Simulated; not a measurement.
**AlN: response to strain**

AlN is deformed so: equal xx and yy strain of -1 %. What stress and forces result, by LAPW, PAW and all-electron datasets made for the crystal?

Computed with an electronic-structure code (DFT LDA, scalar-relativistic, unless a step's input says otherwise).

**1. The starting structure**

It takes space group Fm-3m (No. 225, cubic). Conventional cell: a = 3.956 Å, b = 3.956 Å, c = 3.956 Å, α = 90.00°, β = 90.00°, γ = 90.00°. Al (site symmetry m-3m) is surrounded by 6 N at 1.98 Å. N (site symmetry m-3m) has 6 Al at 1.98 Å as nearest neighbours.

Coordinates:

```cif
data_structure
_symmetry_space_group_name_H-M 'Fm-3m'
_symmetry_Int_Tables_number 225
_cell_length_a 3.9560
_cell_length_b 3.9560
_cell_length_c 3.9560
_cell_angle_alpha 90.000
_cell_angle_beta 90.000
_cell_angle_gamma 90.000
_cell_volume 61.91
loop_
_atom_site_label
_atom_site_type_symbol
_atom_site_symmetry_multiplicity
_atom_site_Wyckoff_symbol
_atom_site_fract_x
_atom_site_fract_y
_atom_site_fract_z
_atom_site_occupancy
Al1 Al 4 a 0.00000 0.00000 0.00000 1
N1 N 4 b 0.50000 0.00000 0.00000 1
```

The file gives the conventional cell by its symmetry; the runs use the cell typed in the input.

Atoms are numbered in the order of the input: Al1, N2.

**2. After the deformation**

Space group Fm-3m before, I4/mmm after.

**3. All-electron LAPW**

The input, input.yaml:

```yaml
crystal:
  lattice:
    - [0.0, 1.95822, 1.978]
    - [1.95822, 0.0, 1.978]
    - [1.95822, 1.95822, 0.0]
  atoms:
    - { symbol: Al, position: [0.0, 0.0, 0.0] }
    - { symbol: "N", position: [0.5, 0.5, 0.5] }
kpoints:
  mp_grid: { grid: [12, 12, 12] }
  band_path:
    path:
      - [0.0, 0.0, 0.0]
      - [0.0, 0.5, 0.5]
      - [0.25, 0.75, 0.5]
      - [0.0, 0.5, 0.0]
      - [0.0, 0.0, 0.0]
      - [0.5, 0.5, 0.0]
      - [0.3725125, 0.6274875, 0.0]
      - [-0.3725125, 0.3725125, 0.0]
      - [0.0, 0.0, 0.0]
    npoints: 5
scf:
  occupations: { method: fermi_dirac, width: 0.01 }
hamiltonian:
  xc: lda
  pseudopotentials: { kind: all_electron, lapw: { basis_error: 0.0005 } }
output:
  forces: true
  stress: true
  eigenvalues: true
```

Launch:

```
> dft run input.yaml --threads 1 --pin off --max-ram 3072MiB --backend cpu --events-out ev --progress --plain --runs-dir out
```

Standard output (excerpt; [...] marks lines left out):

```text
LAPW: plane waves up to 10.000 Å⁻¹, error target 5.0e-4 eV per atom; small_component_spin mean_spin; N in spheres of 0.942 Å, 7 of its electrons in bands, Dirac shells []; Al in spheres of 1.016 Å, 11 of its electrons in bands, Dirac shells []
[...]
Pseudopotentials: kind: all_electron
Pseudopotential: Al, LAPW, valence charge 11, Koelling and Harmon's equation, gaussian nucleus
Pseudopotential: N, LAPW, valence charge 7, Koelling and Harmon's equation, gaussian nucleus
Functional definition: SPW92
[...]
Crystal: 2 atoms, lattice volume = 15.170 Å³
Basis set: ecut = 380.9894421265984 eV, 259 PW (Γ), exchange–correlation at level 2
Bands: 13, of which v1, the nominal top of the filled ones, is band 9 counted from 1 (8 counted from 0)
Symmetry: 16 space group operations
Space group: I4/mmm (ITA 139), of the structure as read, at distance tolerance 2.5e-5 Å
k-points: 163 of 1728
[...]
SCF iter   1: F=—  HF=-8067.829115 eV  |F-HF|=—  |Δ(HF+E_count)|=         —  Δρ=1.54e-1  dr2=3.49e0  ethr=1.94e-2  ⟨swp⟩=2.0  Hψ=15216  notcnv=0
[...]
the basis was enlarged: its passes take 27.6 KiB over the memory plan, 1 of 1 planned eigensolver slots
[...]
SCF iter   7: F=-8065.873980 eV  HF=-8065.873980 eV  |F-HF|=2.64e-11  |Δ(HF+E_count)|=   3.60e-8  Δρ=1.42e-6  dr2=1.13e-10  ethr=3.04e-10  ⟨swp⟩=2.0  Hψ=5710  notcnv=0
[...]
NSCF: frozen V_eff on 41 k-points
SCF converged after 7 iterations
Free energy (F): -8065.873980 eV
[...]
E sigma→0 (E₀):  -8065.873980 eV
Fermi energy:    16.835932 eV
[...]
--- Forces (eV/Å), atoms counted from 1 ---
  atom   1  Al     0.00000000     0.00000000    -0.00000000
  atom   2  N      0.00000000     0.00000000     0.00000000
[...]
--- Stress (GPa, compression-positive) ---
       20.720955       0.000000       0.000000
        0.000000      20.720955       0.000000
        0.000000       0.000000      16.397838
  P = ⅓ Tr σ = 19.2799 GPa (192.799 kbar)
--- Band table (eV; the first three rows and the last of 163) ---
  k-point 0: bands = ["-356.5047", "-86.4925", "-48.6864", "-48.6804", "-48.6804", "-3.9028", "14.2852", "14.2852", "14.3547", "21.3546", "26.5128", "26.6554", "26.6554"]
[...]
```

Wall time 15 s (1 thread of Arm Neoverse V2, shared host); peak memory 0.42 GiB.

In short: pressure 19.28 GPa; gap 4.97 eV, indirect from Γ to X.

**4. PAW on the default files**

The input, input.yaml:

```yaml
crystal:
  lattice:
    - [0.0, 1.95822, 1.978]
    - [1.95822, 0.0, 1.978]
    - [1.95822, 1.95822, 0.0]
  atoms:
    - { symbol: Al, position: [0.0, 0.0, 0.0] }
    - { symbol: "N", position: [0.5, 0.5, 0.5] }
kpoints:
  mp_grid: { grid: [12, 12, 12] }
scf:
  occupations: { method: fermi_dirac, width: 0.01 }
hamiltonian:
  xc: lda
  pseudopotentials: { kind: paw }
output:
  forces: true
  stress: true
  eigenvalues: true
  efg: { contact_densities: true }
```

Launch:

```
> dft run input.yaml --threads 1 --pin off --max-ram 3072MiB --backend cpu --events-out ev --progress --plain --runs-dir out
```

Standard output (excerpt; [...] marks lines left out):

```text
[...]
Pseudopotentials: kind: paw
Pseudopotential: Al, paw, valence charge 3, recommended cutoff 420 eV (normal)
Pseudopotential: N, paw, valence charge 5, recommended cutoff 420 eV (normal)
[... 1 set-up line as earlier in the session ...]
[...]
Crystal: 2 atoms, lattice volume = 15.170 Å³
Basis set: ecut = 420 eV, 307 PW (Γ)
Bands: 8, of which v1, the nominal top of the filled ones, is band 4 counted from 1 (3 counted from 0)
[... 2 set-up lines as earlier in the session ...]
k-points: 163 of 1728
[...]
SCF iter   1: F=—  HF=-889.613045 eV  |F-HF|=—  |Δ(HF+E_count)|=         —  Δρ=1.12e-2  dr2=1.87e-2  ethr=1.77e-3  ⟨swp⟩=5.0  Hψ=9560  notcnv=0
[...]
SCF iter   6: F=-889.606543 eV  HF=-889.606543 eV  |F-HF|=5.66e-11  |Δ(HF+E_count)|=   1.31e-9  Δρ=1.15e-6  dr2=1.17e-10  ethr=2.19e-11  ⟨swp⟩=1.5  Hψ=4674  notcnv=0
[...]
E sigma→0 (E₀):  -889.606543 eV
Fermi energy:    14.720552 eV
[...]
--- Forces (eV/Å), atoms counted from 1 ---
  atom   1  Al    -0.00000000     0.00000000    -0.00000000
  atom   2  N      0.00000000     0.00000000     0.00000000
[...]
--- Stress (GPa, compression-positive) ---
       20.712252       0.000000       0.000000
        0.000000      20.712252      -0.000000
        0.000000       0.000000      16.427255
  P = ⅓ Tr σ = 19.2839 GPa (192.839 kbar)
--- PAW observables at the nuclei: V_zz in 10²¹ V/m², potentials from the cell's mean, atoms counted from 1 ---
  atom   1  Al V_zz =    +0.397227   η = 0.0000   by run symmetry: allowed
            electrostatic potential = -1236.244284 V   contact ρ = 9978.912208 e/Å³
  atom   2  N  V_zz =    +0.131796   η = 0.0000   by run symmetry: allowed
            electrostatic potential = -521.860032 V   contact ρ = 1388.349318 e/Å³
--- Band table (eV; the first three rows and the last of 163) ---
  k-point 0: bands = ["-5.9978", "12.1798", "12.1798", "12.2494", "19.2391", "24.3384", "24.4809", "24.4809"]
[...]
```

Run time: 1.9 s. Hardware: 1 thread of Arm Neoverse V2, shared host; peak memory 0.3 GiB.

Result: pressure 19.28 GPa; gap on the k mesh 4.95 eV; Vzz Al1 0.40 (η = 0.00), N2 0.13 (η = 0.00) (10²¹ V/m²).

**5. Datasets made for this crystal**

input.yaml: that of step 4 with these lines changed.

```diff
@@ -14,3 +14,3 @@
   xc: lda
-  pseudopotentials: { kind: paw }
+  pseudopotentials: { kind: all_electron, datasets: crystal }
 output:
```

Launch:

```
> dft run input.yaml --threads 1 --pin off --max-ram 3072MiB --backend cpu --events-out ev --progress --plain --runs-dir out
```

Standard output (excerpt; [...] marks lines left out):

```text
[...]
[... 1 set-up line as earlier in the session ...]
Pseudopotential: Al, paw, valence charge 11, recommended cutoff 400 eV (normal), Koelling and Harmon's equation, gaussian nucleus
Pseudopotential: N, paw, valence charge 5, recommended cutoff 400 eV (normal), Koelling and Harmon's equation, gaussian nucleus
[... 1 set-up line as earlier in the session ...]
[...]
Crystal: 2 atoms, lattice volume = 15.170 Å³
Basis set: ecut = 400 eV, 283 PW (Γ)
Bands: 8, of which v1, the nominal top of the filled ones, is band 4 counted from 1 (3 counted from 0)
[... 2 set-up lines as earlier in the session ...]
k-points: 163 of 1728
[...]
SCF iter   1: F=—  HF=-8067.533722 eV  |F-HF|=—  |Δ(HF+E_count)|=         —  Δρ=1.87e-1  dr2=5.38e0  ethr=7.03e-2  ⟨swp⟩=2.1  Hψ=7464  notcnv=0
[...]
--- Forces (eV/Å), atoms counted from 1 ---
  atom   1  Al     0.00000000     0.00000000    -0.00000000
  atom   2  N      0.00000000    -0.00000000    -0.00000000
[...]
--- Stress (GPa, compression-positive) ---
       20.723738       0.000000       0.000000
        0.000000      20.723738       0.000000
        0.000000       0.000000      16.399753
  P = ⅓ Tr σ = 19.2824 GPa (192.824 kbar)
  It holds what live shells' own plane waves past their cutoff add
--- PAW observables at the nuclei: V_zz in 10²¹ V/m², potentials from the cell's mean, atoms counted from 1 ---
  atom   1  Al V_zz =    +0.408204   η = 0.0000   by run symmetry: allowed
            electrostatic potential = -1233.011276 V   contact ρ = 9984.860522 e/Å³
  atom   2  N  V_zz =    +0.133145   η = 0.0000   by run symmetry: allowed
            electrostatic potential = -519.769544 V   contact ρ = 1388.597750 e/Å³
--- Band table (eV; the first three rows and the last of 163) ---
  k-point 0: bands = ["-3.9028", "14.2853", "14.2853", "14.3548", "21.3547", "26.5129"]
[...]
```

Run time: 6.4 s. Hardware: 1 thread of Arm Neoverse V2, shared host; peak memory 0.45 GiB.

This run gives: pressure 19.28 GPa; gap on the k mesh 4.97 eV; Vzz Al1 0.41 (η = 0.00), N2 0.13 (η = 0.00) (10²¹ V/m²).

**6. Side by side**

Stress (GPa, compression positive):

| method | xx | yy | zz | yz | xz | xy |
| --- | --- | --- | --- | --- | --- | --- |
| LAPW | 20.72 | 20.72 | 16.40 | 0.00 | 0.00 | 0.00 |
| PAW | 20.71 | 20.71 | 16.43 | 0.00 | 0.00 | 0.00 |
| crystal datasets | 20.72 | 20.72 | 16.40 | 0.00 | 0.00 | 0.00 |

| method | pressure (GPa) | gap on the k mesh (eV) | Vzz Al1 (10²¹ V/m²) | Vzz N2 (10²¹ V/m²) | SCF cycles, all passes |
| --- | --- | --- | --- | --- | --- |
| LAPW | 19.28 | 4.97 | – | – | 7 |
| PAW | 19.28 | 4.95 | 0.40 | 0.13 | 6 |
| crystal datasets | 19.28 | 4.97 | 0.41 | 0.13 | 7 |

**7. What came out**

| quantity | value |
| --- | --- |
| pressure | LAPW 19.28, PAW 19.28, crystal datasets 19.28 GPa |
| largest shear or deviatoric stress (LAPW) | 2.88 GPa |

The largest part of the stress beyond the pressure is 2.88 GPa in size, in the zz component; the atoms are carried along and not relaxed. No run of the undeformed cell stands beside it, so the pressure holds what the given cell had before the change. PAW: stress within 0.03 GPa of LAPW. Crystal datasets: stress within 0.01 GPa of LAPW.
